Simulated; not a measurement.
# C2H8NSi radical: a spread of methods and bases, part 2 of 2

Gaussian basis; the settings change from run to run. Earlier steps stand in the parts before.

## (6) BCCD(T)/def2-SVP

This run has restricted open-shell orbitals, a grid of angular degree 11, relativity set to scalar, correlated electrons set to all, the search for lower states set to full.

File in.yaml:

```yaml
crystal:
  periodic: [false, false, false]
  atoms:
    - {symbol: C, position_ang: [-0.683509, 1.362893, -0.004907]}
    - {symbol: C, position_ang: [-0.249531, 0.308097, 1.011342]}
    - {symbol: Si, position_ang: [1.058811, -0.875959, 0.352642]}
    - {symbol: N, position_ang: [0.414995, -1.714553, -1.017683]}
    - {symbol: H, position_ang: [-1.081088, 0.898623, -0.909767]}
    - {symbol: H, position_ang: [-1.456346, 2.019951, 0.404945]}
    - {symbol: H, position_ang: [0.158568, 1.990926, -0.306138]}
    - {symbol: H, position_ang: [-1.109734, -0.283413, 1.344948]}
    - {symbol: H, position_ang: [0.152893, 0.779417, 1.914325]}
    - {symbol: H, position_ang: [2.242997, -0.121651, -0.170004]}
    - {symbol: H, position_ang: [-0.419335, -2.271522, -0.914356]}
    - {symbol: H, position_ang: [1.048278, -2.148010, -1.671351]}
basis:
  gaussian: {orbitals: def2-SVP, final_grid: {core_spheres: 5, valence_spheres: 4, degree: 11}}
magnetization: {spin_polarized: false, initial_magnetization: 1}
hamiltonian: {xc: {name: HF}, pseudopotentials: {relativity: scalar}}
correlation: {method: bccd_t, electrons: all}
scf: {lower_state_search: full}
```

Run with:

```
dft run in.yaml --threads 4 --pin off --events-out ev --progress --plain --max-ram 10444MiB
```

What it wrote, shortened:

```text
Functional definition: HF
  name "HF"
  cite "Fock, Z. Phys. 61, 126 (1930) doi:10.1007/BF01340294"
  parent pbe
[...]
1018 factors; integrals over basis functions are off by at most 1.1e-3 eV
[...]
mean field -11542.31390783 eV, -424.1722124514 hartree, gradient 2.3e-6 eV, S^2 0.750000; 5 other end points of the search recorded, 0 dependent functions left out
reference -11542.31390783 eV, -424.1722124514 hartree; 21, 20 occupied and 79, 80 virtual orbitals, 1018 factors
second order -15.38032811 eV of doubles, -0.02445822 eV of singles
cycle   1  -16.37541095 eV  change   -9.7e-1 eV  update   8.4e-2
[...]
cycle  10  -16.84831247 eV  change    7.4e-6 eV  update   2.4e-5
perturbative correction -0.48751612 eV, -0.0179158870 hartree
Total energy: -11559.64973642 eV, -424.8092924015 hartree
Relativity: scalar
```

Run time: 29 s. Hardware: 4 threads of Intel Xeon Platinum 8488C, shared host; peak memory 1.8 GiB.

## (7) wB97X/6-31++G**

Set apart from the defaults: density fitting with cc-pVTZ-jkfit.

in.yaml, as its differences from that of step 6:

```diff
@@ -16,6 +16,5 @@
 basis:
-  gaussian: {orbitals: def2-SVP, final_grid: {core_spheres: 5, valence_spheres: 4, degree: 11}}
-magnetization: {spin_polarized: false, initial_magnetization: 1}
-hamiltonian: {xc: {name: HF}, pseudopotentials: {relativity: scalar}}
-correlation: {method: bccd_t, electrons: all}
-scf: {lower_state_search: full}
+  gaussian: {orbitals: "6-31++G**", fitting: {mean_field: cc-pVTZ-jkfit}}
+magnetization: {spin_polarized: true, initial_magnetization: 1}
+hamiltonian: {xc: {name: wB97X}}
+output: {forces: true}
```

Launched as before.

What it wrote, shortened:

```text
Functional definition: wB97X
  name "wB97X"
  cite "Chai & Head-Gordon, J. Chem. Phys. 128, 084106 (2008) doi:10.1063/1.2834918"
  cite "Becke, J. Chem. Phys. 107, 8554 (1997) doi:10.1063/1.475007"
[...]
  # The coefficients of nought are those of the uniform gas.
[...]
      + exact_x_lr(omega)
[...]
      + integral(e_c_pw_opposite_spin*poly(b97_u_opposite, 1, cos1, cos2, cos3, cos4))
598 factors; integrals over basis functions are off by at most 1.4e-1 eV
598 factors; integrals over basis functions are off by at most 3.6e-4 eV
[...]
mean field -11570.54851447 eV, -425.2098151073 hartree, gradient 6.3e-5 eV, S^2 0.752467; 0 other end points of the search recorded, 0 dependent functions left out
[...]
reference -11570.54845305 eV, -425.2098128503 hartree; 21, 20 occupied and 107, 108 virtual orbitals, 598 factors
Total energy: -11570.54845305 eV, -425.2098128503 hartree
[...]
Atom 2 at     1.058811    -0.875959     0.352642 Å, force     0.270413     0.116401     0.246042 eV/Å
Atom 3 at     0.414995    -1.714553    -1.017683 Å, force    -0.090459    -0.129765    -0.179140 eV/Å
Atom 4 at    -1.081088     0.898623    -0.909767 Å, force    -0.038901    -0.038085    -0.076519 eV/Å
Atom 5 at    -1.456346     2.019951     0.404945 Å, force    -0.048631     0.044027     0.026867 eV/Å
Atom 6 at     0.158568     1.990926    -0.306138 Å, force     0.069856     0.058102    -0.025883 eV/Å
Atom 7 at    -1.109734    -0.283413     1.344948 Å, force    -0.072819    -0.018465     0.021949 eV/Å
Atom 8 at     0.152893     0.779417     1.914325 Å, force     0.004902     0.053194     0.062328 eV/Å
Atom 9 at     2.242997    -0.121651    -0.170004 Å, force     0.002658     0.004215     0.001753 eV/Å
Atom 10 at    -0.419335    -2.271522    -0.914356 Å, force    -0.119642    -0.061565    -0.024518 eV/Å
Atom 11 at     1.048278    -2.148010    -1.671351 Å, force     0.057961    -0.038931    -0.115553 eV/Å
Dipole moment:    -0.154340    -0.156221    -0.066627 e Å
```

Run time: 4.2 s. Hardware: 4 threads of Intel Xeon Platinum 8488C, shared host; peak memory 0.48 GiB.

Largest force 0.384 eV/Å, dipole 1.10 D, ⟨S²⟩ 0.752.

## (8) BHLYP/ANO-RCC-VTZP

Set apart from the defaults: a point charge of -1.00 e beside it, D4 dispersion, high accuracy, the search for lower states set to light.

in.yaml, as its differences from that of step 7:

```diff
@@ -16,5 +16,6 @@
 basis:
-  gaussian: {orbitals: "6-31++G**", fitting: {mean_field: cc-pVTZ-jkfit}}
+  gaussian: {orbitals: ANO-RCC-VTZP, point_charges: [{charge: -1.00, position_ang: [5.465, -0.376, 0.968]}]}
 magnetization: {spin_polarized: true, initial_magnetization: 1}
-hamiltonian: {xc: {name: wB97X}}
-output: {forces: true}
+hamiltonian: {xc: {name: BHLYP}, dispersion: d4}
+accuracy: high
+scf: {lower_state_search: light}
```

Same command.

What it wrote:

```text
Functional definition: BHLYP
  name "BHLYP"
  cite "Becke, J. Chem. Phys. 98, 1372 (1993) doi:10.1063/1.464304"
  cite "Becke, Phys. Rev. A 38, 3098 (1988) doi:10.1103/PhysRevA.38.3098"
  cite "Lee, Yang & Parr, Phys. Rev. B 37, 785 (1988) doi:10.1103/PhysRevB.37.785"
  parameter a = 0.5
  exchange = (1 - a)*b88_x + a*exact_x
  correlation = lyp_c
4544 factors; integrals over basis functions are off by at most 3.5e-9 eV
mean field evaluation 1: about -11579.5488 eV, gradient 4.9e1 eV
mean field evaluation 2: about -11577.2704 eV, gradient 5.2e1 eV
mean field evaluation 4: about -11589.5539 eV, gradient 2.4e0 eV
mean field evaluation 8: about -11589.6354 eV, gradient 1.2e-1 eV
mean field evaluation 16: about -11589.6356 eV, gradient 2.7e-4 eV
mean field -11589.63560578 eV, -425.9112527753 hartree, gradient 5.3e-8 eV, S^2 0.753292; 0 other end points of the search recorded, 0 dependent functions left out
reference -11589.63564404 eV, -425.9112541814 hartree; 21, 20 occupied and 215, 216 virtual orbitals, 4544 factors
Total energy: -11589.91153390 eV, -425.9213929465 hartree
Relativity: scalar
```

Run time: 52 s. Hardware: 4 threads of Intel Xeon Platinum 8488C, shared host; peak memory 2.2 GiB.

⟨S²⟩ 0.753.

## (9) B3LYP5/aug-pcseg-2

Set apart from the defaults: restricted open-shell orbitals, the search for lower states set to light.

in.yaml, as its differences from that of step 8:

```diff
@@ -16,6 +16,5 @@
 basis:
-  gaussian: {orbitals: ANO-RCC-VTZP, point_charges: [{charge: -1.00, position_ang: [5.465, -0.376, 0.968]}]}
-magnetization: {spin_polarized: true, initial_magnetization: 1}
-hamiltonian: {xc: {name: BHLYP}, dispersion: d4}
-accuracy: high
+  gaussian: {orbitals: aug-pcseg-2}
+magnetization: {spin_polarized: false, initial_magnetization: 1}
+hamiltonian: {xc: {name: B3LYP5}}
 scf: {lower_state_search: light}
```

Launched as before.

What it wrote, shortened:

```text
Functional definition: B3LYP5
  name "B3LYP5"
  cite "Stephens, Devlin, Chabalowski & Frisch, J. Phys. Chem. 98, 11623 (1994) doi:10.1021/j100096a001"
  cite "Becke, Phys. Rev. A 38, 3098 (1988) doi:10.1103/PhysRevA.38.3098"
  cite "Lee, Yang & Parr, Phys. Rev. B 37, 785 (1988) doi:10.1103/PhysRevB.37.785"
  cite "Vosko, Wilk & Nusair, Can. J. Phys. 58, 1200 (1980) doi:10.1139/p80-159"
[...]
1426 factors; their error is unknown
[...]
mean field -11570.46270538 eV, -425.2066616816 hartree, gradient 3.3e-5 eV, S^2 0.750000; 0 other end points of the search recorded, 0 dependent functions left out
reference -11570.46304724 eV, -425.2066742447 hartree; 21, 20 occupied and 351, 352 virtual orbitals, 1426 factors
Total energy: -11570.46304724 eV, -425.2066742447 hartree
```

It took 7.5 s on 4 threads of Intel Xeon Platinum 8488C, shared host; peak memory 1.4 GiB.

## (10) RPA/def2-SVPD

Options: multiplicity 4, atoms shaken by 0.15 Å.

File in.yaml:

```yaml
crystal:
  periodic: [false, false, false]
  atoms:
    - {symbol: C, position_ang: [-0.699511, 1.702647, -0.150566]}
    - {symbol: C, position_ang: [-0.053258, 0.259375, 1.149616]}
    - {symbol: Si, position_ang: [1.047151, -1.157664, 0.434857]}
    - {symbol: N, position_ang: [0.606164, -1.900755, -0.957674]}
    - {symbol: H, position_ang: [-1.071504, 0.914763, -0.914350]}
    - {symbol: H, position_ang: [-1.577621, 2.082472, 0.423032]}
    - {symbol: H, position_ang: [0.518832, 1.957479, -0.113559]}
    - {symbol: H, position_ang: [-0.738134, -0.032564, 1.422362]}
    - {symbol: H, position_ang: [0.269350, 0.752195, 2.110607]}
    - {symbol: H, position_ang: [2.328396, 0.115895, -0.385958]}
    - {symbol: H, position_ang: [-0.409662, -2.391348, -0.762337]}
    - {symbol: H, position_ang: [0.968196, -2.030768, -1.590641]}
basis:
  gaussian: {orbitals: def2-SVPD}
magnetization: {spin_polarized: true, initial_magnetization: 3}
hamiltonian: {xc: {name: HF}}
correlation: {method: rpa}
```

Same command.

What it wrote, shortened:

```text
Functional definition: HF
  name "HF"
  cite "Fock, Z. Phys. 61, 126 (1930) doi:10.1007/BF01340294"
  parent pbe
[...]
1463 factors; integrals over basis functions are off by at most 9.7e-4 eV
[...]
mean field -11511.45038096 eV, -423.0379987590 hartree, gradient 2.1e-6 eV, S^2 3.788082; 7 other end points of the search recorded, 0 dependent functions left out
8 core orbitals not correlated: weight in the atoms' cores, before any rotation towards them, 1.000 or more for the frozen orbitals, at most 0.000 for the correlated occupied ones
reference -11511.45038096 eV, -423.0379987590 hartree; 14, 11 occupied and 126, 129 virtual orbitals, 1463 factors
Total energy: -11529.64369677 eV, -423.7065907831 hartree
```

Run time: 7 s. Hardware: 4 threads of Intel Xeon Platinum 8488C, shared host; peak memory 0.5 GiB.

⟨S²⟩ 3.788.

## (11) All runs side by side

| level | charge | multiplicity | geometry | functions | energy (eV) | time |
| --- | --- | --- | --- | --- | --- | --- |
| r2SCAN50/def2-TZVPP | -1 | 1 | relaxed, point charge | 247 | -11566.856 | 2.3 s |
| B3LYP5/def2-mTZVP | 1 | 1 | shaken | 103 | -11560.032 | 1.7 s |
| PBEsol/def2-mTZVP | 0 | 2 | relaxed | 103 | -11533.448 | 1 s |
| wB97M-V/cc-pVTZ | 0 | 2 | relaxed | 236 | -11570.678 | 8.5 s |
| BCCD(T)/def2-SVP | 0 | 2 | relaxed | 100 | -11559.650 | 29 s |
| wB97X/6-31++G** | 0 | 2 | relaxed | 128 | -11570.548 | 4.2 s |
| BHLYP/ANO-RCC-VTZP | 0 | 2 | relaxed, point charge | 236 | -11589.912 | 52 s |
| B3LYP5/aug-pcseg-2 | 0 | 2 | relaxed | 372 | -11570.463 | 7.5 s |
| RPA/def2-SVPD | 0 | 4 | shaken | 148 | -11529.644 | 7 s |

## (12) What came out

The summary covers parts 1 to 2.

| quantity | value |
| --- | --- |
| runs | 9 |
| quickest | PBEsol/def2-mTZVP, 1 s |
| slowest | BHLYP/ANO-RCC-VTZP, 52 s |
| spread of total energies, same state and geometry | 37.2 eV |
| dipole, same state and geometry | 1.10 to 1.25 D |

BHLYP/ANO-RCC-VTZP took 52 times as long as PBEsol/def2-mTZVP. The jobs differ in tasks and options as well as level. The totals spread over 37 eV; they can't be compared across methods or bases. Some of these runs are scalar-relativistic and others not, which shifts the totals of all-electron atoms past neon by eV; core potentials, where a basis has them, take the core out of the total altogether. At the PBE0-D4/def2-TZVP geometry and in the same state, runs without warnings or point charges leave forces up to 0.38 eV/Å (wB97X/6-31++G**).
